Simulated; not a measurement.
A first try at a check of PAW against all-electron LAPW of NiAu₃, space group Pm-3m, using the program through its Python package.

Run as a notebook:

In [1]:
```python
import dft as az
import numpy as np
import pandas as pd
```

In [2]:
```python
def count_gap(report):
    # lowest empty less highest filled band, counting bands; zero where they overlap
    return max(report.get("gap_by_band_count_ev") or 0.0, 0.0)
```

In [3]:
```python
vectors = np.array([
    [4.028168, 0.0, 0.0],
    [0.0, 4.028168, 0.0],
    [0.0, 0.0, 4.028168],
])
system = (
    az.Lattice.of(vectors)
    .atom("Ni", (0.0, 0.0, 0.0))
    .atom("Au", (0.5, 0.0, 0.5))
    .atom("Au", (0.0, 0.5, 0.5))
    .atom("Au", (0.5, 0.5, 0.0))
    .moments(Ni=1.5)
)
```

In [4]:
```python
len(system.resolved().sites)
```
Out [4]:
```text
4
```

In [5]:
```python
job = (
    system.calculation()
    .spin(az.SpinTreatment.COLLINEAR)
    .occupations("fermi_dirac", width=0.15)
    .kpoints(6, 6, 6, center="gamma")
    .functional(az.Functional.PBESOL)
    .scf(max_iterations=2)
    .stress()
    .forces()
    .band_table()
)
variants = {
    "PAW": job.pseudopotentials("paw"),
    "LAPW": job.pseudopotentials("all_electron", lapw=True),
}
rows = []
for label, variant in variants.items():
    report = variant.run(threads=1).report
    levels = np.array(report["eigenvalues_ev"][0]) - report["fermi_energy_ev"]
    print(label, "levels at the first k-point near E_F:", np.round(levels[np.abs(levels) < 5], 3))
    rows.append((label, report["n_electrons"], np.trace(report["stress_gpa"]) / 3, count_gap(report), report["magnetization_mub"]))
print(pd.DataFrame(rows, columns=["treatment", "electrons in bands", "P GPa", "gap by band count eV", "moment muB"]).round(4).to_string(index=False))
```
```text
DeckWarning: basis.ecutwfc = 420 eV, auto-derived from the records' recommended cutoffs: set by Ni (normal level)
Traceback (most recent call last):
  File "<cell 5>", line 18, in <module>
    report = variant.run(threads=1).report
             ~~~~~~~~~~~^^^^^^^^^^^
  ...
dft.NonConvergedError: did not converge after 2 iterations: dr2 = 8.54e0 (threshold 1.00e-7), under the density mixer `msr1`, which `scf.mixing.algorithm: auto` chose by the deck's other keys (type `scf.mixing.algorithm: msr1` to keep it); raise `scf.max_iter`, which need not help a stalled SCF, or adjust the mixing (`scf.mixing`) or, under a smearing, its width (`scf.occupations.width`, in either direction: another width is another result); this SCF holds its density and magnetisation to the symmetry operations that it keeps, and cannot end on a state that breaks one of them: if the state sought breaks one, re-run with `crystal.symmetry.detect: false`, without `crystal.symmetry.time_reversal: true`, on a non-collinear deck whose state breaks time reversal, with `crystal.symmetry.time_reversal: false` beside it (there exact exchange or a DFT+U term alone can polarise the run; a magnetic state wants starting moments), where the deck allows it (that run may end on another state, and need not converge either); the iterations of this SCF solved its open shells (`scf.mixing.spin_hold`): under `scf.lower_state_search: off` none does, but the run then seeks no lower state either and [...]
```

Why does it end like this?

The fault: the SCF is allowed too few iterations. The correction:

```diff
--- before
+++ after
@@
     .functional(az.Functional.PBESOL)
-    .scf(max_iterations=2)
     .stress()
```

Notebook, run cell by cell (the value of a cell's last expression is shown):

(earlier cells as before)

**Cell 5**
```python
job = (
    system.calculation()
    .spin(az.SpinTreatment.COLLINEAR)
    .occupations("fermi_dirac", width=0.15)
    .kpoints(6, 6, 6, center="gamma")
    .functional(az.Functional.PBESOL)
    .stress()
    .forces()
    .band_table()
)
variants = {
    "PAW": job.pseudopotentials("paw"),
    "LAPW": job.pseudopotentials("all_electron", lapw=True),
}
rows = []
for label, variant in variants.items():
    report = variant.run(threads=1).report
    levels = np.array(report["eigenvalues_ev"][0]) - report["fermi_energy_ev"]
    print(label, "levels at the first k-point near E_F:", np.round(levels[np.abs(levels) < 5], 3))
    rows.append((label, report["n_electrons"], np.trace(report["stress_gpa"]) / 3, count_gap(report), report["magnetization_mub"]))
print(pd.DataFrame(rows, columns=["treatment", "electrons in bands", "P GPa", "gap by band count eV", "moment muB"]).round(4).to_string(index=False))
```
Output:
```text
DeckWarning: basis.ecutwfc = 420 eV, auto-derived from the records' recommended cutoffs: set by Ni (normal level)
RunWarning: the starting moments were not kept: the SCF closed with an absolute magnetisation of 8.8e-6 μB, where they sum to 1.5 μB in size (1 site). That is at most 0.1 of that sum. Measured as dr2_m measures the in/out step, that magnetisation stands 1.5e-10 eV from none, at or under the dr2_threshold of 1.0e-7 eV: [...]
PAW levels at the first k-point near E_F: [-3.693 -3.693 -3.693 -2.542 -2.542 -1.698 -1.349 -1.349 -1.349 -0.418
 -0.418 -0.184 -0.184 -0.184  1.359  1.359  1.359]
LAPW levels at the first k-point near E_F: [-3.692 -3.692 -3.692 -2.541 -2.541 -1.698 -1.348 -1.348 -1.348 -0.418
 -0.418 -0.184 -0.184 -0.184  1.358  1.358  1.358]
treatment  electrons in bands   P GPa  gap by band count eV  moment muB
      PAW                75.0 -9.0668                   0.0        -0.0
     LAPW               147.0 -9.0798                   0.0         0.0
```

The SCF didn't keep the moments it started from (some shrank, vanished or turned); what is printed is the state reached. The mesh is modest for a metal, so energies can be off by several to tens of meV an atom and pressures by half a GPa or more; differences at equal mesh fare better. The smearing is wide enough that free energy and stress hold a thermal part of the electrons. A gap by band count of zero or less means overlapping bands, a metal. At these settings the cell as given stands under about -9 GPa, so it isn't at this functional's equilibrium volume. This cell is a computed structure, which may not be the phase found in nature. Levels are Kohn-Sham eigenvalues on this mesh, without spin-orbit coupling. Warnings are shown shortened and without file and line. Pressure is positive in compression; the treatments may keep other shells as core, so totals and counts of electrons can differ. Finished in 2.3 min on 1 thread of Arm Neoverse V2 (shared host), peak memory 1.1 GiB.
